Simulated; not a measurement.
# N₂ on a Si(111) slab cut from the Fd-3m phase: a line through a two-coordinate scan

Aim: follow the energy of N₂ on a Si(111) slab cut from the Fd-3m phase (16 atoms of substrate and one adsorbate in a 2 × 2 cell) along one coordinate, height of the N2 axis above the plane of Si13, with the other held at distance N17-N18 = 1.531 Å.

Method: DFT PBE, scalar-relativistic, plane waves, PAW.

9 further runs of the same task are left out: 1 that didn't finish, 8 set aside as unsound or not needed.

## 1. The system as given

It takes space group Cm (No. 8, monoclinic). Conventional cell: a = 13.398 Å, b = 7.735 Å, c = 21.937 Å, α = 90.00°, β = 90.00°, γ = 90.00°. Si (site symmetry 1) is surrounded by 3 Si at 2.37 Å. Si (site symmetry m) has 3 Si at 2.37 Å as nearest neighbours. Si (site symmetry 1) is surrounded by 4 Si at 2.37 to 2.50 Å. Si (site symmetry m) has 4 Si at 2.37 to 2.50 Å as nearest neighbours. Around Si (site symmetry 1) lie 4 Si at 2.33 to 2.50 Å. Si (site symmetry m) has 4 Si at 2.33 to 2.50 Å as nearest neighbours. Only part of the 14 independent sites is listed.

As a file:

```
Si N
1.0
     7.73507    0.00000    0.00000
    -3.86754    6.69877    0.00000
     0.00000    0.00000   21.93730
Si N
16 2
Cartesian
  0.0000 2.2329 4.0000
  -1.9338 5.5823 4.0000
  3.8675 2.2329 4.0000
  1.9338 5.5823 4.0000
  0.0000 0.0000 4.7895
  -1.9338 3.3494 4.7895
  3.8675 0.0000 4.7895
  1.9338 3.3494 4.7895
  0.0000 0.0000 7.2864
  -1.9338 3.3494 7.2864
  3.8675 0.0000 7.2864
  1.9338 3.3494 7.2864
  1.9338 1.1165 7.9373
  0.0000 4.4658 7.9373
  5.8013 1.1165 7.9373
  3.8675 4.4658 7.9373
  1.9338 1.4674 9.3773
  1.9338 2.9984 9.3773
```

This is the geometry of the first run shown, built on a cell relaxed beforehand with the same method.

## 2. The scan

Atoms count from 1 in the order of the input.

N2 lies flat over one site of a rigid substrate while its bond length and height are varied.

The axes are (1) distance N17-N18: 8 values from 1.000 to 3.000 Å; (2) height of the N2 axis above the plane of Si13: 8 values from 0.80 to 3.60 Å.

Nothing else is relaxed. Points are written as (first, second).

## 3. Grid point (1.531 Å, 1.44 Å)

A dipole layer in the vacuum cancels the field that periodic copies would set up if the slab's two faces differ.

File input.yaml:

```yaml
crystal:
  lattice:
    - [7.7350711338, 0.0, 0.0]
    - [-3.8675355669, 6.698768102, 0.0]
    - [0.0, 0.0, 21.9372966526]
  atoms:
    - { symbol: Si, position: [0.1666666667, 0.3333333333, 0.1823378725] }
    - { symbol: Si, position: [0.1666666667, 0.8333333333, 0.1823378725] }
    - { symbol: Si, position: [0.6666666667, 0.3333333333, 0.1823378725] }
    - { symbol: Si, position: [0.6666666667, 0.8333333333, 0.1823378725] }
    - { symbol: Si, position: [0.0, 0.0, 0.2183248678] }
    - { symbol: Si, position: [0.0, 0.5, 0.2183248678] }
    - { symbol: Si, position: [0.5, 0.0, 0.2183248678] }
    - { symbol: Si, position: [0.5, 0.5, 0.2183248678] }
    - { symbol: Si, position: [0.0, 0.0, 0.3321460394] }
    - { symbol: Si, position: [0.0, 0.5, 0.3321460394] }
    - { symbol: Si, position: [0.5, 0.0, 0.3321460394] }
    - { symbol: Si, position: [0.5, 0.5, 0.3321460394] }
    - { symbol: Si, position: [0.3333333333, 0.1666666667, 0.3618174463] }
    - { symbol: Si, position: [0.3333333333, 0.6666666667, 0.3618174463] }
    - { symbol: Si, position: [0.8333333333, 0.1666666667, 0.3618174463] }
    - { symbol: Si, position: [0.8333333333, 0.6666666667, 0.3618174463] }
    - { symbol: "N", position: [0.3595292954, 0.2190585908, 0.4274590804] }
    - { symbol: "N", position: [0.4738040379, 0.4476080758, 0.4274590804] }
basis:
  ecutwfc: 420
kpoints:
  mp_grid: { grid: [6, 6, 1] }
hamiltonian:
  xc: pbe
  pseudopotentials: { kind: paw, paw: { folder: soft_1 } }
scf:
  occupations: { method: gaussian, width: 0.05 }
output:
  forces: true
  eigenvalues: true
efield:
  axis: 3
  dipole_correction: true
  ramp_width: 0.04
```

The run is started by

```console
> dft run input.yaml --threads 1 --pin off --max-ram 3072MiB --backend cpu --events-out ev --progress --plain --runs-dir out
```

Log, shortened:

```text
Warning: RAYON_NUM_THREADS=1 ignored (pool sized by the plan → 1); use --threads N
[...]
Pseudopotentials: kind: paw
Pseudopotential: Si, paw, valence charge 4, recommended cutoff 420 eV (normal), <dir>
Pseudopotential: N, paw, valence charge 5, recommended cutoff 420 eV (normal), <dir>
Functional definition: PBE
[...]
Crystal: 18 atoms, lattice volume = 1136.691 Å³
Basis set: ecut = 420 eV, 22183 PW (Γ), exchange–correlation on 108×108×300 points (8 copies of the dense FFT grid, shifted against one another)
Bands: 55, of which v1, the nominal top of the filled ones, is band 37 counted from 1 (36 counted from 0)
Symmetry: 2 space group operations
Space group: Cm (ITA 8), of the structure as read, at distance tolerance 1.0e-4 Å
k-points: 13 of 36 (time reversal used)
[...]
SCF iter   1: F=—  HF=-10933.441362 eV  |F-HF|=—  |Δ(HF+E_count)|=         —  Δρ=4.24e-2  dr2=4.02e1  ethr=3.10e-3  p=-0.000 e·Å  D=-5.24e-8 V/Å  ΔV_dip=0.00 eV  dr2_dipole=5.26e0  V_vac-E_F(+/−)=6.45/6.45 eV  ⟨swp⟩=10.9  Hψ=4862  notcnv=0  defer=18
[...]
SCF iter  12: F=-10927.819215 eV  HF=-10927.819215 eV  |F-HF|=9.23e-8  |Δ(HF+E_count)|=   1.08e-6  Δρ=1.20e-6  dr2=3.68e-8  ethr=1.35e-10  p=-0.270 e·Å  D=-4.29e-2 V/Å  ΔV_dip=0.94 eV  dr2_dipole=8.24e-10  V_vac-E_F(+/−)=5.80/4.85 eV  ⟨swp⟩=21.8  Hψ=5957  notcnv=0
[...]
SCF converged after 12 iterations
Free energy (F): -10927.819215 eV
[...]
E sigma→0 (E₀):  -10927.815057 eV
Entropy (-TS):   -0.008317 eV (-0.462 meV/atom)
Fermi energy:    -1.919222 eV
Dipole field:    D = -0.042955 V/Å  (p = -0.269832 e·Å, saw-weighted, corrected)
Work function:   Φ+ = 5.7963 eV   Φ− = 4.8540 eV
Levels:          The Fermi level and band energies are counted from a zero that moves with the ramp; work functions are not
[...]
--- Forces (eV/Å), atoms counted from 1 ---
  atom   1  Si    -0.00129081     0.04471916     0.61459882
  atom   2  Si     0.00000000    -0.04965324     0.57151644
  atom   3  Si     0.00129081     0.04471916     0.61459882
  atom   4  Si     0.00000000    -0.14033204     0.56887909
  atom   5  Si    -0.05794037    -0.03160228    -0.39380485
  atom   6  Si     0.00000000     0.04525620    -0.52137380
  atom   7  Si     0.05794037    -0.03160228    -0.39380485
  atom   8  Si     0.00000000     0.16931040    -0.74792062
[...]
--- Band table (eV; the first three rows and the last of 13) ---
[...]
```

It took 41 s on 1 thread of Intel Xeon 6975P-C (Granite Rapids), shared host; peak memory 1.2 GiB.

From the log: work function 5.80 eV (top face), 4.85 eV (bottom face); dipole along +c -0.270 e·Å per cell.

## 4. Changed: occupations.method tetrahedron_uncorrected, ecutwfc left out, width left out

Changes to input.yaml since step 3:

```diff
@@ -24,4 +24,2 @@
     - { symbol: "N", position: [0.4738040379, 0.4476080758, 0.4274590804] }
-basis:
-  ecutwfc: 420
 kpoints:
@@ -32,3 +30,3 @@
 scf:
-  occupations: { method: gaussian, width: 0.05 }
+  occupations: { method: tetrahedron_uncorrected }
 output:
```

The run is started by

```console
> dft run input.yaml --threads 1 --pin off --max-ram 3072MiB --backend cpu --events-out ev --progress --plain --runs-dir out
```

Log, shortened:

```text
Warning: RAYON_NUM_THREADS=1 ignored (pool sized by the plan → 1); use --threads N
[...]
[... 4 set-up lines as earlier in the session ...]
[...]
Crystal: 18 atoms, lattice volume = 1136.691 Å³
Basis set: ecut = 420 eV, 22183 PW (Γ), exchange–correlation on 108×108×300 points (8 copies of the dense FFT grid, shifted against one another)
Bands: 55, of which v1, the nominal top of the filled ones, is band 37 counted from 1 (36 counted from 0)
[... 2 set-up lines as earlier in the session ...]
k-points: 13 of 36 (time reversal used)
[...]
Free energy (F): -10927.813185 eV
[...]
E sigma→0 (E₀):  -10927.813185 eV
Fermi energy:    -1.910863 eV
Dipole field:    D = -0.042834 V/Å  (p = -0.269070 e·Å, saw-weighted, corrected)
Work function:   Φ+ = 5.7865 eV   Φ− = 4.8469 eV
Levels:          The Fermi level and band energies are counted from a zero that moves with the ramp; work functions are not
[...]
--- Forces (eV/Å), atoms counted from 1 ---
  atom   1  Si     0.00646113     0.04748089     0.60784417
  atom   2  Si     0.00000000    -0.05131029     0.56368420
  atom   3  Si    -0.00646113     0.04748089     0.60784417
  atom   4  Si     0.00000000    -0.14269040     0.58599031
  atom   5  Si    -0.05667905    -0.03419016    -0.37983799
  atom   6  Si     0.00000000     0.05017275    -0.51838782
  atom   7  Si     0.05667905    -0.03419016    -0.37983799
  atom   8  Si     0.00000000     0.14527509    -0.76505683
[...]
--- Band table (eV; the first three rows and the last of 13) ---
[...]
```

It took 54 s on 1 thread of Intel Xeon 6975P-C (Granite Rapids), shared host; peak memory 1.2 GiB.

```
    run     ending        energy change  gap (eV)  force (eV/Å)  cycles  time
 step 3  converged                    0      0.00         14.41      12  41 s
variant  converged  +0.1 meV/atom (σ→0)      0.00         14.40      18  54 s
```

Changing the smearing leaves the energy as it was (+0.1 meV/atom). Cost: 18 SCF cycles against 12.

## 5. Point (1.531 Å, 1.76 Å)

Changes to input.yaml since step 3:

```diff
@@ -22,4 +22,4 @@
     - { symbol: Si, position: [0.8333333333, 0.6666666667, 0.3618174463] }
-    - { symbol: "N", position: [0.3595292954, 0.2190585908, 0.4274590804] }
-    - { symbol: "N", position: [0.4738040379, 0.4476080758, 0.4274590804] }
+    - { symbol: "N", position: [0.3595292954, 0.2190585908, 0.4420461102] }
+    - { symbol: "N", position: [0.4738040379, 0.4476080758, 0.4420461102] }
 basis:
```

The run is started by

```console
> dft run input.yaml --threads 1 --pin off --max-ram 3072MiB --backend cpu --events-out ev --progress --plain --runs-dir out
```

Log, shortened:

```text
[...]
SCF converged after 13 iterations
Free energy (F): -10929.099510 eV
[...]
E sigma→0 (E₀):  -10929.092989 eV
Entropy (-TS):   -0.013042 eV (-0.725 meV/atom)
Fermi energy:    -1.886695 eV
Dipole field:    D = -0.038636 V/Å  (p = -0.242699 e·Å, saw-weighted, corrected)
Work function:   Φ+ = 5.7221 eV   Φ− = 4.8746 eV
Levels:          The Fermi level and band energies are counted from a zero that moves with the ramp; work functions are not
[...]
--- Forces (eV/Å), atoms counted from 1 ---
  atom   1  Si     0.01001229     0.01159362     0.63775138
  atom   2  Si     0.00000000    -0.03310729     0.58859852
  atom   3  Si    -0.01001229     0.01159362     0.63775138
  atom   4  Si     0.00000000    -0.02388455     0.59130162
  atom   5  Si    -0.08215791    -0.07013417    -0.41225330
  atom   6  Si     0.00000000     0.02608740    -0.45728475
  atom   7  Si     0.08215791    -0.07013417    -0.41225330
  atom   8  Si     0.00000000     0.20839021    -0.70291089
[...]
--- Band table (eV; the first three rows and the last of 13) ---
[...]
```

Run time: 38 s. Hardware: 1 thread of Intel Xeon 6975P-C (Granite Rapids), shared host; peak memory 1.2 GiB.

Read from this run: work function 5.72 eV (top face), 4.87 eV (bottom face); dipole along +c -0.243 e·Å per cell.

## 6. Grid point (1.531 Å, 2.08 Å)

Changes to input.yaml since step 5:

```diff
@@ -22,4 +22,4 @@
     - { symbol: Si, position: [0.8333333333, 0.6666666667, 0.3618174463] }
-    - { symbol: "N", position: [0.3595292954, 0.2190585908, 0.4420461102] }
-    - { symbol: "N", position: [0.4738040379, 0.4476080758, 0.4420461102] }
+    - { symbol: "N", position: [0.3595292954, 0.2190585908, 0.45663314] }
+    - { symbol: "N", position: [0.4738040379, 0.4476080758, 0.45663314] }
 basis:
```

The run is started by

```console
> dft run input.yaml --threads 1 --pin off --max-ram 3072MiB --backend cpu --events-out ev --progress --plain --runs-dir out
```

Log, shortened:

```text
Warning: RAYON_NUM_THREADS=1 ignored (pool sized by the plan → 1); use --threads N
[...]
[... 4 set-up lines as earlier in the session ...]
[...]
Crystal: 18 atoms, lattice volume = 1136.691 Å³
Basis set: ecut = 420 eV, 22183 PW (Γ), exchange–correlation on 108×108×300 points (8 copies of the dense FFT grid, shifted against one another)
Bands: 55, of which v1, the nominal top of the filled ones, is band 37 counted from 1 (36 counted from 0)
[... 2 set-up lines as earlier in the session ...]
k-points: 13 of 36 (time reversal used)
[...]
SCF converged after 12 iterations
Free energy (F): -10928.619607 eV
[...]
E sigma→0 (E₀):  -10928.612583 eV
Entropy (-TS):   -0.014049 eV (-0.780 meV/atom)
Fermi energy:    -1.852864 eV
Dipole field:    D = -0.036319 V/Å  (p = -0.228149 e·Å, saw-weighted, corrected)
Work function:   Φ+ = 5.6651 eV   Φ− = 4.8684 eV
Levels:          The Fermi level and band energies are counted from a zero that moves with the ramp; work functions are not
[...]
--- Forces (eV/Å), atoms counted from 1 ---
  atom   1  Si    -0.02104117    -0.00468737     0.62258262
  atom   2  Si     0.00000000    -0.01207121     0.59163594
  atom   3  Si     0.02104117    -0.00468737     0.62258262
  atom   4  Si     0.00000000     0.12828643     0.59994253
  atom   5  Si    -0.07382045    -0.08797539    -0.43708483
  atom   6  Si     0.00000000     0.00012989    -0.49405604
  atom   7  Si     0.07382045    -0.08797539    -0.43708483
  atom   8  Si     0.00000000     0.10580466    -0.45678535
[...]
--- Band table (eV; the first three rows and the last of 13) ---
[...]
```

Run time: 40 s. Hardware: 1 thread of Intel Xeon 6975P-C (Granite Rapids), shared host; peak memory 1.2 GiB.

From the log: work function 5.67 eV (top face), 4.87 eV (bottom face); dipole along +c -0.228 e·Å per cell.

(Part 1 of 2 ends here.)
